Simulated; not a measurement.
# C₂H₉InSi: reading failed and doubtful runs

Aim: try 3 inputs for C₂H₉InSi as typed, read how each ends, and find what has to change.

Computed with an electronic-structure code, Gaussian basis. Level: the settings change from run to run.

### Step 1. The geometry

The structure was relaxed beforehand with PBE0-D4 in a triple-zeta def2 set. In takes a core potential in def2 sets; no spin-orbit term is included.

13 atoms, charge 0, spin multiplicity 1.

Atoms are counted from 1 here; the program's logs count them from 0.

Bond lengths: Si1–C2 1.868 Å, Si1–H5 1.487 Å, Si1–H6 1.486 Å, Si1–H7 1.513 Å, C2–C3 1.533 Å, C2–H8 1.096 Å, C2–H9 1.097 Å, C3–In4 2.185 Å, C3–H10 1.093 Å, C3–H11 1.094 Å, In4–H12 1.727 Å, In4–H13 1.733 Å. Angles: C2–Si1–H5 115.8°, C2–Si1–H6 112.0°, C2–Si1–H7 105.5°, H5–Si1–H6 109.5°, H5–Si1–H7 107.4°, H6–Si1–H7 106.0°, Si1–C2–C3 108.5°, Si1–C2–H8 107.6°, Si1–C2–H9 110.8°, C3–C2–H8 110.8°, C3–C2–H9 112.7°, H8–C2–H9 106.4°, C2–C3–In4 109.8°, C2–C3–H10 110.9°, C2–C3–H11 111.2°, In4–C3–H10 109.0°, In4–C3–H11 109.0°, H10–C3–H11 106.9° and more.

### Step 2. Input 1

Contents of in.yaml:

```yaml
crystal:
  periodic: [false, false, false]
  atoms:
    - {symbol: Si, position_ang: [-1.018997, 0.741043, 0.868007]}
    - {symbol: C, position_ang: [-0.672131, -0.940573, 0.339888]}
    - {symbol: C, position_ang: [0.852871, -1.046339, -0.029489]}
    - {symbol: In, position_ang: [1.311179, 0.644876, -1.235412]}
    - {symbol: H, position_ang: [-2.616021, 0.916378, 0.911976]}
    - {symbol: H, position_ang: [-0.551777, 0.970433, 2.068707]}
    - {symbol: H, position_ang: [-0.669559, 1.741167, 0.075189]}
    - {symbol: H, position_ang: [-1.177207, -1.136209, -0.830860]}
    - {symbol: H, position_ang: [-0.988615, -1.885318, 0.863845]}
    - {symbol: H, position_ang: [1.483627, -0.943439, 1.004140]}
    - {symbol: H, position_ang: [1.298509, -1.873351, -0.593663]}
    - {symbol: H, position_ang: [2.491404, 1.892916, -0.824671]}
    - {symbol: H, position_ang: [0.684855, 0.975019, -2.661988]}
basis:
  gaussian: {orbitals: def2-mTZVP}
hamiltonian: {xc: {name: TPSS}, dispersion: rvv10, pseudopotentials: {relativity: none}}
```

Started as:

```bash
$ dft run in.yaml --threads 4 --pin off --events-out ev --progress --plain --max-ram 10444MiB
```

What it wrote:

```text
Error: YAML parse error: error: line 19 column 19: hamiltonian.xc: no functional is named "TPSS"; the names, which are not case-sensitive, are SVWN5, SPW92, PBE, PBE0, PBEsol, revPBE, revPBE0, RPBE, rPW86-PBE, HSE06, wPBEh, LC-wPBE, HISS, HF, BLYP, B3LYP, B3LYP5, BHLYP, CAM-B3LYP, r2SCAN, r2SCANh, r2SCAN0, r2SCAN50, B97, wB97, wB97X, wB97X-V, B97M-V, wB97M-V, B2PLYP, B2GP-PLYP, PBE0-DH, PBE-QIDH
  --> <input>:19:19
   |
17 | basis:
18 |   gaussian: {orbitals: def2-mTZVP}
19 | hamiltonian: {xc: {name: TPSS}, dispersion: rvv10, pseudopotentials: {relativity: n…
   |                   ^ hamiltonian.xc: no functional is named "TPSS"; the names, which are not case-sensitive, are SVWN5, SPW92, PBE, PBE0, PBEsol, revPBE, revPBE0, RPBE, rPW86-PBE, HSE06, wPBEh, LC-wPBE, HISS, HF, BLYP, B3LYP, B3LYP5, BHLYP, CAM-B3LYP, r2SCAN, r2SCANh, r2SCAN0, r2SCAN50, B97, wB97, wB97X, wB97X-V, B97M-V, wB97M-V, B2PLYP, B2GP-PLYP, PBE0-DH, PBE-QIDH
```

It took 0.05 s on 4 threads of Arm Neoverse V1, shared host.

What is wrong: The program refused the input. The method's name isn't one that the program takes here. Its coordinates are also moved off the relaxed structure (shortest distance 1.10 Å, against 1.09 Å), and have to be restored too. Cure: name a functional that the program knows.

### Step 3. Input 2

Contents of in.yaml:

```yaml
crystal:
  periodic: [false, false, false]
  atoms:
    - {symbol: Si, position_ang: [-1.186275, 0.678644, 0.903927]}
    - {symbol: C, position_ang: [-0.685323, -0.986044, 0.221369]}
    - {symbol: C, position_ang: [0.828901, -0.977820, -0.015539]}
    - {symbol: In, position_ang: [1.374935, 0.732216, -1.261238]}
    - {symbol: H, position_ang: [-2.647555, 0.948794, 0.945837]}
    - {symbol: H, position_ang: [-0.596851, 0.931193, 2.244996]}
    - {symbol: H, position_ang: [-0.564784, 1.699070, -0.024092]}
    - {symbol: H, position_ang: [-1.225294, -1.134358, -0.720715]}
    - {symbol: H, position_ang: [-1.004828, -1.793961, 0.891166]}
    - {symbol: H, position_ang: [1.371628, -0.916256, 0.931054]}
    - {symbol: H, position_ang: [1.156254, -1.897392, -0.509997]}
    - {symbol: H, position_ang: [2.634370, 1.833080, -0.831417]}
    - {symbol: H, position_ang: [0.544812, 0.882814, -2.775350]}
basis:
  gaussian: {orbitals: cc-pVTZ-PP}
hamiltonian: {xc: {name: B3LYP}}
output: {forces: true}
```

Same command.

What it wrote:

```text
Functional definition: B3LYP
  name "B3LYP"
  cite "Stephens, Devlin, Chabalowski & Frisch, J. Phys. Chem. 98, 11623 (1994) doi:10.1021/j100096a001"
  cite "Becke, Phys. Rev. A 38, 3098 (1988) doi:10.1103/PhysRevA.38.3098"
  cite "Lee, Yang & Parr, Phys. Rev. B 37, 785 (1988) doi:10.1103/PhysRevB.37.785"
  cite "Vosko, Wilk & Nusair, Can. J. Phys. 58, 1200 (1980) doi:10.1139/p80-159"
  parameter a0 = 0.2
  parameter ax = 0.72
  parameter ac = 0.81
  exchange = (1 - a0 - ax)*slater_x + ax*b88_x + a0*exact_x
  correlation = (1 - ac)*vwn_rpa_c + ac*lyp_c
Error: <dir> the basis set cc-pVTZ-PP has no functions for Si
```

It took 0.05 s on 4 threads of Arm Neoverse V1, shared host.

**Diagnosis.** The program refused the input. The basis set is misnamed or doesn't suit the job. Fix: name an orbital basis set that the library holds for every element here.

### Step 4. Input 3

Contents of in.yaml:

```yaml
crystal:
  periodic: [false, false, false]
  atoms:
    - {symbol: Si, position_ang: [-1.186275, 0.678644, 0.903927]}
    - {symbol: C, position_ang: [-0.685323, -0.986044, 0.221369]}
    - {symbol: C, position_ang: [0.828901, -0.977820, -0.015539]}
    - {symbol: In, position_ang: [1.374935, 0.732216, -1.261238]}
    - {symbol: H, position_ang: [-2.647555, 0.948794, 0.945837]}
    - {symbol: H, position_ang: [-0.596851, 0.931193, 2.244996]}
    - {symbol: H, position_ang: [-0.564784, 1.699070, -0.024092]}
    - {symbol: H, position_ang: [-1.225294, -1.134358, -0.720715]}
    - {symbol: H, position_ang: [-1.004828, -1.793961, 0.891166]}
    - {symbol: H, position_ang: [1.371628, -0.916256, 0.931054]}
    - {symbol: H, position_ang: [1.156254, -1.897392, -0.509997]}
    - {symbol: H, position_ang: [2.634370, 1.833080, -0.831417]}
    - {symbol: H, position_ang: [0.544812, 0.882814, -2.775350]}
basis:
  gaussian: {orbitals: def2-SVPD, point_charges: [{charge: 1.00, position_ang: [5.642, -0.081, 0.036]}]}
magnetization: {spin_polarized: true, initial_magnetization: 4}
hamiltonian: {xc: {name: B2GP-PLYP}}
```

The command is unchanged.

What it wrote, shortened:

```text
Functional definition: B2GP-PLYP
  name "B2GP-PLYP"
  cite "Karton, Tarnopolsky, Lamère, Schatz & Martin, J. Phys. Chem. A 112, 12868 (2008) doi:10.1021/jp801805p"
  cite "Becke, Phys. Rev. A 38, 3098 (1988) doi:10.1103/PhysRevA.38.3098"
  cite "Lee, Yang & Parr, Phys. Rev. B 37, 785 (1988) doi:10.1103/PhysRevB.37.785"
[...]
1771 factors; integrals over basis functions are off by at most 1.1e-3 eV
[...]
mean field -15234.78878278 eV, -559.8681612564 hartree, gradient 9.8e-6 eV, S^2 6.026799; 6 other end points of the search recorded, 0 dependent functions left out
11 core orbitals not correlated: weight in the atoms' cores, before any rotation towards them, 1.000 or more for the frozen orbitals, at most 0.000 for the correlated occupied ones
reference -15234.78895527 eV, -559.8681675953 hartree; 19, 15 occupied and 138, 142 virtual orbitals, 1771 factors
second order -15.79097870 eV of doubles, -0.00000000 eV of singles
Total energy: -15240.47370760 eV, -560.0770783902 hartree
```

Run time: 25 s. Hardware: 4 threads of Arm Neoverse V1, shared host; peak memory 0.72 GiB.

What is wrong: It ended without an error, which proves nothing about the input. The spin is set far too high for this molecule. It asks for 4 unpaired electrons; the ground state has 0. Its energy belongs to an excited spin state, not the ground state. Cure: set initial_magnetization back to that of the ground state, and remove the point charge.

### Step 5. Summary

```
input                level      ended                                                    cause    time
    1      TPSS/def2-mTZVP    refused  the method's name isn't one that the program takes here  0.05 s
    2     B3LYP/cc-pVTZ-PP    refused        the basis set is misnamed or doesn't suit the job  0.05 s
    3  B2GP-PLYP/def2-SVPD  converged           the spin is set far too high for this molecule    25 s
```

**Reading.** 2 refused, 1 converged. A refusal costs next to no computing time. The dangerous case is the input that converges on a wrong geometry, charge, spin, basis or grid: often only a look at the input shows it.
